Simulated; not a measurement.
**C₂H₇NOSn: single points with varied inputs**

How do the results and run time of C₂H₇NOSn respond when the settings are drawn wide?

Program: an electronic-structure code, Gaussian basis. Level of theory: the settings change from run to run. These are calculated values, not measurements.

**1. The relaxed structure**

An earlier PBE0-D4 in a triple-zeta def2 set relaxation fixed the geometry. Sn takes a core potential in def2 sets; no spin-orbit term is included.

SMILES `C[N](C)[Sn][OH]`, 12 atoms, charge 0, spin multiplicity 1.

Atoms are counted from 1 here; the program's logs count them from 0.

Bond lengths: C1–N2 1.436 Å, C1–H6 1.100 Å, C1–H7 1.100 Å, C1–H8 1.092 Å, N2–C3 1.440 Å, N2–Sn4 2.038 Å, C3–H9 1.100 Å, C3–H10 1.095 Å, C3–H11 1.100 Å, Sn4–O5 1.984 Å, O5–H12 0.960 Å. Angles: N2–C1–H6 111.4°, N2–C1–H7 111.9°, N2–C1–H8 111.4°, H6–C1–H7 107.1°, H6–C1–H8 107.1°, H7–C1–H8 107.6°, C1–N2–C3 112.4°, C1–N2–Sn4 128.4°, C3–N2–Sn4 119.2°, N2–C3–H9 111.9°, N2–C3–H10 110.8°, N2–C3–H11 111.8°, H9–C3–H10 107.5°, H9–C3–H11 107.1°, H10–C3–H11 107.5°, N2–Sn4–O5 99.1°, Sn4–O5–H12 118.2°.

**2. r2SCAN/x2c-TZVPPall**

This run has atoms shaken by 0.08 Å, rVV10 dispersion, high accuracy.

Contents of in.yaml:

```yaml
crystal:
  periodic: [false, false, false]
  atoms:
    - {symbol: C, position_ang: [-0.680772, 0.786435, -0.270934]}
    - {symbol: N, position_ang: [0.161229, -0.067690, 0.177683]}
    - {symbol: C, position_ang: [1.043084, 0.495907, 1.463702]}
    - {symbol: Sn, position_ang: [0.881108, -2.099402, -0.542579]}
    - {symbol: O, position_ang: [-0.377540, -2.035997, -2.036331]}
    - {symbol: H, position_ang: [-1.546625, 0.907539, 0.497677]}
    - {symbol: H, position_ang: [-0.516200, 1.599033, -0.688930]}
    - {symbol: H, position_ang: [-1.385418, 0.121795, -1.124943]}
    - {symbol: H, position_ang: [1.463908, 1.354102, 1.176272]}
    - {symbol: H, position_ang: [1.745576, -0.201342, 1.740113]}
    - {symbol: H, position_ang: [0.386143, 0.573285, 2.231076]}
    - {symbol: H, position_ang: [-0.933862, -1.436404, -2.317346]}
basis:
  gaussian: {orbitals: x2c-TZVPPall}
hamiltonian: {xc: {name: r2SCAN}, dispersion: rvv10}
accuracy: high
output: {forces: true}
```

On the command line:

```
$ dft run in.yaml --threads 4 --pin off --events-out ev --progress --plain --max-ram 10444MiB
```

Standard output, cut to the lines that bear on the results:

```text
Functional definition: r2SCAN+rVV10
  name "r2SCAN+rVV10"
  cite "Furness, Kaplan, Ning, Perdew & Sun, J. Phys. Chem. Lett. 11, 8208 (2020) doi:10.1021/acs.jpclett.0c02405"
  cite "Furness, Kaplan, Ning, Perdew & Sun, J. Phys. Chem. Lett. 11, 9248 (2020) doi:10.1021/acs.jpclett.0c03077"
  cite "Vydrov & Van Voorhis, J. Chem. Phys. 133, 244103 (2010) doi:10.1063/1.3521275"
  cite "Sabatini, Gorni & de Gironcoli, Phys. Rev. B 87, 041108(R) (2013) doi:10.1103/PhysRevB.87.041108"
  cite "Ning et al., Phys. Rev. B 106, 075422 (2022) doi:10.1103/PhysRevB.106.075422"
  parent "r2scan"
[...]
5114 factors; integrals over basis functions are off by at most 4.9e-8 eV
[...]
mean field -173797.30480245 eV, -6386.9331474458 hartree, gradient 7.3e-8 eV, S^2 0.000000; 0 other end points of the search recorded, 0 dependent functions left out
[...]
reference -173797.30480336 eV, -6386.9331474793 hartree; 42, 42 occupied and 240, 240 virtual orbitals, 5114 factors
Total energy: -173797.30480336 eV, -6386.9331474793 hartree
Relativity: scalar
Atom 0 at    -0.680772     0.786435    -0.270934 Å, force   -10.038269    -6.651114     0.678502 eV/Å
Atom 1 at     0.161229    -0.067690     0.177683 Å, force     8.196259    -4.976504     4.052094 eV/Å
Atom 2 at     1.043084     0.495907     1.463702 Å, force    -2.984463    -3.093713    -3.930899 eV/Å
Atom 3 at     0.881108    -2.099402    -0.542579 Å, force    -0.954262     2.422720     0.653362 eV/Å
Atom 4 at    -0.377540    -2.035997    -2.036331 Å, force     4.321703    -5.415170     1.711395 eV/Å
Atom 5 at    -1.546625     0.907539     0.497677 Å, force     0.710722     0.650300    -0.710433 eV/Å
Atom 6 at    -0.516200     1.599033    -0.688930 Å, force     2.310617     7.810253    -3.770613 eV/Å
Atom 7 at    -1.385418     0.121795    -1.124943 Å, force     1.527852     1.914865     1.612622 eV/Å
Atom 8 at     1.463908     1.354102     1.176272 Å, force     1.604954     3.457132    -0.946219 eV/Å
Atom 9 at     1.745576    -0.201342     1.740113 Å, force     1.769995    -1.776108     0.272506 eV/Å
Atom 10 at     0.386143     0.573285     2.231076 Å, force    -2.160011     0.680815     2.366447 eV/Å
Atom 11 at    -0.933862    -1.436404    -2.317346 Å, force    -4.305098     4.976524    -1.988764 eV/Å
Dipole moment:     0.258775     0.119570     0.262474 e Å
```

Wall time 66 s (4 threads of Arm Neoverse V1, shared host); peak memory 2.4 GiB.

Largest force 12.061 eV/Å, dipole 1.86 D.

**3. BHLYP/def2-mTZVPP**

Options: unrestricted orbitals.

Contents of in.yaml:

```yaml
crystal:
  periodic: [false, false, false]
  atoms:
    - {symbol: C, position_ang: [-0.801895, 0.680843, -0.281580]}
    - {symbol: N, position_ang: [0.262212, -0.158440, 0.192319]}
    - {symbol: C, position_ang: [0.962556, 0.422043, 1.308983]}
    - {symbol: Sn, position_ang: [0.854496, -1.974146, -0.519329]}
    - {symbol: O, position_ang: [-0.397807, -2.135310, -2.050147]}
    - {symbol: H, position_ang: [-1.519958, 0.910079, 0.519848]}
    - {symbol: H, position_ang: [-0.427858, 1.641906, -0.665197]}
    - {symbol: H, position_ang: [-1.362356, 0.199213, -1.085913]}
    - {symbol: H, position_ang: [1.423854, 1.386029, 1.047894]}
    - {symbol: H, position_ang: [1.761950, -0.241637, 1.654410]}
    - {symbol: H, position_ang: [0.291648, 0.604763, 2.161403]}
    - {symbol: H, position_ang: [-0.969841, -1.390345, -2.248690]}
basis:
  gaussian: {orbitals: def2-mTZVPP}
magnetization: {spin_polarized: true, initial_magnetization: 0}
hamiltonian: {xc: {name: BHLYP}}
```

Launched as before.

Standard output:

```text
Functional definition: BHLYP
  name "BHLYP"
  cite "Becke, J. Chem. Phys. 98, 1372 (1993) doi:10.1063/1.464304"
  cite "Becke, Phys. Rev. A 38, 3098 (1988) doi:10.1103/PhysRevA.38.3098"
  cite "Lee, Yang & Parr, Phys. Rev. B 37, 785 (1988) doi:10.1103/PhysRevB.37.785"
  parameter a = 0.5
  exchange = (1 - a)*b88_x + a*exact_x
  correlation = lyp_c
1701 factors; their error is unknown
mean field evaluation 1: about -11542.8387 eV, gradient 5.3e1 eV
mean field evaluation 2: about -11524.5764 eV, gradient 8.1e1 eV
mean field evaluation 4: about -11553.8443 eV, gradient 6.1e0 eV
mean field evaluation 8: about -11553.9781 eV, gradient 7.4e-2 eV
mean field evaluation 16: about -11554.1497 eV, gradient 2.2e-4 eV
mean field -11554.14969644 eV, -424.6071696602 hartree, gradient 3.1e-5 eV, S^2 0.000000; 0 other end points of the search recorded, 0 dependent functions left out
reference -11554.14987694 eV, -424.6071762935 hartree; 28, 28 occupied and 129, 129 virtual orbitals, 1701 factors
Total energy: -11554.14987694 eV, -424.6071762935 hartree
```

It took 4.5 s on 4 threads of Arm Neoverse V1, shared host; peak memory 0.57 GiB.

⟨S²⟩ 0.000.

**4. r2SCAN0/def2-TZVP**

Options: multiplicity 3, atoms shaken by 0.08 Å, a point charge of 2.00 e beside it.

Contents of in.yaml:

```yaml
crystal:
  periodic: [false, false, false]
  atoms:
    - {symbol: C, position_ang: [-0.945044, 0.722957, -0.205308]}
    - {symbol: N, position_ang: [0.422664, -0.193759, 0.199442]}
    - {symbol: C, position_ang: [0.906434, 0.479675, 1.359992]}
    - {symbol: Sn, position_ang: [0.885458, -1.954758, -0.522148]}
    - {symbol: O, position_ang: [-0.478991, -2.043710, -2.067957]}
    - {symbol: H, position_ang: [-1.539467, 0.787546, 0.462470]}
    - {symbol: H, position_ang: [-0.421314, 1.600279, -0.566673]}
    - {symbol: H, position_ang: [-1.343064, 0.172732, -1.168007]}
    - {symbol: H, position_ang: [1.362635, 1.488298, 1.119571]}
    - {symbol: H, position_ang: [1.830053, -0.233016, 1.616418]}
    - {symbol: H, position_ang: [0.313493, 0.604487, 2.282978]}
    - {symbol: H, position_ang: [-0.935078, -1.451806, -2.262668]}
basis:
  gaussian: {orbitals: def2-TZVP, point_charges: [{charge: 2.00, position_ang: [6.314, 0.725, -0.042]}]}
magnetization: {spin_polarized: true, initial_magnetization: 2}
hamiltonian: {xc: {name: r2SCAN0}}
output: {forces: true}
```

Launched as before.

Standard output, cut to the lines that bear on the results:

```text
Functional definition: r2SCAN0
  name "r2SCAN0"
  cite "Bursch, Neugebauer, Ehlert & Grimme, J. Chem. Phys. 156, 134105 (2022) doi:10.1063/5.0086040"
  cite "Furness, Kaplan, Ning, Perdew & Sun, J. Phys. Chem. Lett. 11, 8208 (2020) doi:10.1021/acs.jpclett.0c02405"
  cite "Furness, Kaplan, Ning, Perdew & Sun, J. Phys. Chem. Lett. 11, 9248 (2020) doi:10.1021/acs.jpclett.0c03077"
  parent r2scan
[...]
1435 factors; their error is unknown
[...]
mean field -11550.60720167 eV, -424.4769853785 hartree, gradient 2.4e-5 eV, S^2 2.016256; 2 other end points of the search recorded, 0 dependent functions left out
[...]
reference -11550.60721769 eV, -424.4769859675 hartree; 29, 27 occupied and 187, 189 virtual orbitals, 1435 factors
Total energy: -11550.60721769 eV, -424.4769859675 hartree
Atom 0 at    -0.945044     0.722957    -0.205308 Å, force     9.590071    -4.657165   -11.401720 eV/Å
[...]
Atom 2 at     0.906434     0.479675     1.359992 Å, force     4.131665    -1.948989     0.523532 eV/Å
Atom 3 at     0.885458    -1.954758    -0.522148 Å, force     0.481388    -4.443946    -2.326082 eV/Å
Atom 4 at    -0.478991    -2.043710    -2.067957 Å, force    12.418915   -14.631962     5.953365 eV/Å
Atom 5 at    -1.539467     0.787546     0.462470 Å, force    -7.394784     0.873701     8.775305 eV/Å
Atom 6 at    -0.421314     1.600279    -0.566673 Å, force    -0.382772     0.313789     0.342986 eV/Å
Atom 7 at    -1.343064     0.172732    -1.168007 Å, force     0.462898     1.299909     2.323950 eV/Å
Atom 8 at     1.362635     1.488298     1.119571 Å, force    -0.771375    -0.904519    -0.077932 eV/Å
Atom 9 at     1.830053    -0.233016     1.616418 Å, force    -1.546310     1.765866     0.316228 eV/Å
Atom 10 at     0.313493     0.604487     2.282978 Å, force    -0.239845    -0.348529    -0.778850 eV/Å
Atom 11 at    -0.935078    -1.451806    -2.262668 Å, force   -11.306489    14.874209    -5.065527 eV/Å
Dipole moment:    -0.795294     1.152758     0.613013 e Å
```

Wall time 36 s (4 threads of Arm Neoverse V1, shared host); peak memory 1.1 GiB.

Largest force 20.094 eV/Å, dipole 7.34 D, ⟨S²⟩ 2.016.

**5. revPBE0/def2-SVP**

Contents of in.yaml:

```yaml
crystal:
  periodic: [false, false, false]
  atoms:
    - {symbol: C, position_ang: [-0.801895, 0.680843, -0.281580]}
    - {symbol: N, position_ang: [0.262212, -0.158440, 0.192319]}
    - {symbol: C, position_ang: [0.962556, 0.422043, 1.308983]}
    - {symbol: Sn, position_ang: [0.854496, -1.974146, -0.519329]}
    - {symbol: O, position_ang: [-0.397807, -2.135310, -2.050147]}
    - {symbol: H, position_ang: [-1.519958, 0.910079, 0.519848]}
    - {symbol: H, position_ang: [-0.427858, 1.641906, -0.665197]}
    - {symbol: H, position_ang: [-1.362356, 0.199213, -1.085913]}
    - {symbol: H, position_ang: [1.423854, 1.386029, 1.047894]}
    - {symbol: H, position_ang: [1.761950, -0.241637, 1.654410]}
    - {symbol: H, position_ang: [0.291648, 0.604763, 2.161403]}
    - {symbol: H, position_ang: [-0.969841, -1.390345, -2.248690]}
basis:
  gaussian: {orbitals: def2-SVP}
hamiltonian: {xc: {name: revPBE0}}
output: {forces: true}
```

Launched as before.

Standard output, cut to the lines that bear on the results:

```text
Functional definition: revPBE0
  name "revPBE0"
  cite "Zhang & Yang, Phys. Rev. Lett. 80, 890 (1998) doi:10.1103/PhysRevLett.80.890"
  cite "Adamo & Barone, J. Chem. Phys. 110, 6158 (1999) doi:10.1063/1.478522"
  cite "Perdew, Burke & Ernzerhof, Phys. Rev. Lett. 77, 3865 (1996) doi:10.1103/PhysRevLett.77.3865"
[...]
1269 factors; integrals over basis functions are off by at most 1.2e-3 eV
[...]
mean field -11551.32221187 eV, -424.5032615189 hartree, gradient 2.3e-5 eV, S^2 0.000000; 0 other end points of the search recorded, 0 dependent functions left out
[...]
reference -11551.32224609 eV, -424.5032627764 hartree; 28, 28 occupied and 89, 89 virtual orbitals, 1269 factors
Total energy: -11551.32224609 eV, -424.5032627764 hartree
Atom 0 at    -0.801895     0.680843    -0.281580 Å, force     0.118258    -0.133411     0.034477 eV/Å
[...]
Atom 2 at     0.962556     0.422043     1.308983 Å, force    -0.066813    -0.112529    -0.146896 eV/Å
Atom 3 at     0.854496    -1.974146    -0.519329 Å, force     0.517645    -0.520353     0.191073 eV/Å
Atom 4 at    -0.397807    -2.135310    -2.050147 Å, force    -0.224269    -0.159124    -0.348023 eV/Å
Atom 5 at    -1.519958     0.910079     0.519848 Å, force    -0.218015     0.086654     0.179457 eV/Å
Atom 6 at    -0.427858     1.641906    -0.665197 Å, force     0.056773     0.274718    -0.115426 eV/Å
Atom 7 at    -1.362356     0.199213    -1.085913 Å, force    -0.150599    -0.130984    -0.225639 eV/Å
Atom 8 at     1.423854     1.386029     1.047894 Å, force     0.143620     0.265813    -0.028494 eV/Å
Atom 9 at     1.761950    -0.241637     1.654410 Å, force     0.225024    -0.155716     0.119336 eV/Å
Atom 10 at     0.291648     0.604763     2.161403 Å, force    -0.145063     0.064600     0.257169 eV/Å
Atom 11 at    -0.969841    -1.390345    -2.248690 Å, force    -0.134007     0.137274    -0.070214 eV/Å
Dipole moment:     0.011452     0.378099     0.262574 e Å
```

Wall time 2.2 s (4 threads of Arm Neoverse V1, shared host); peak memory 0.26 GiB.

Largest force 0.758 eV/Å, dipole 2.21 D.

(Continued in part 2 of 2.)
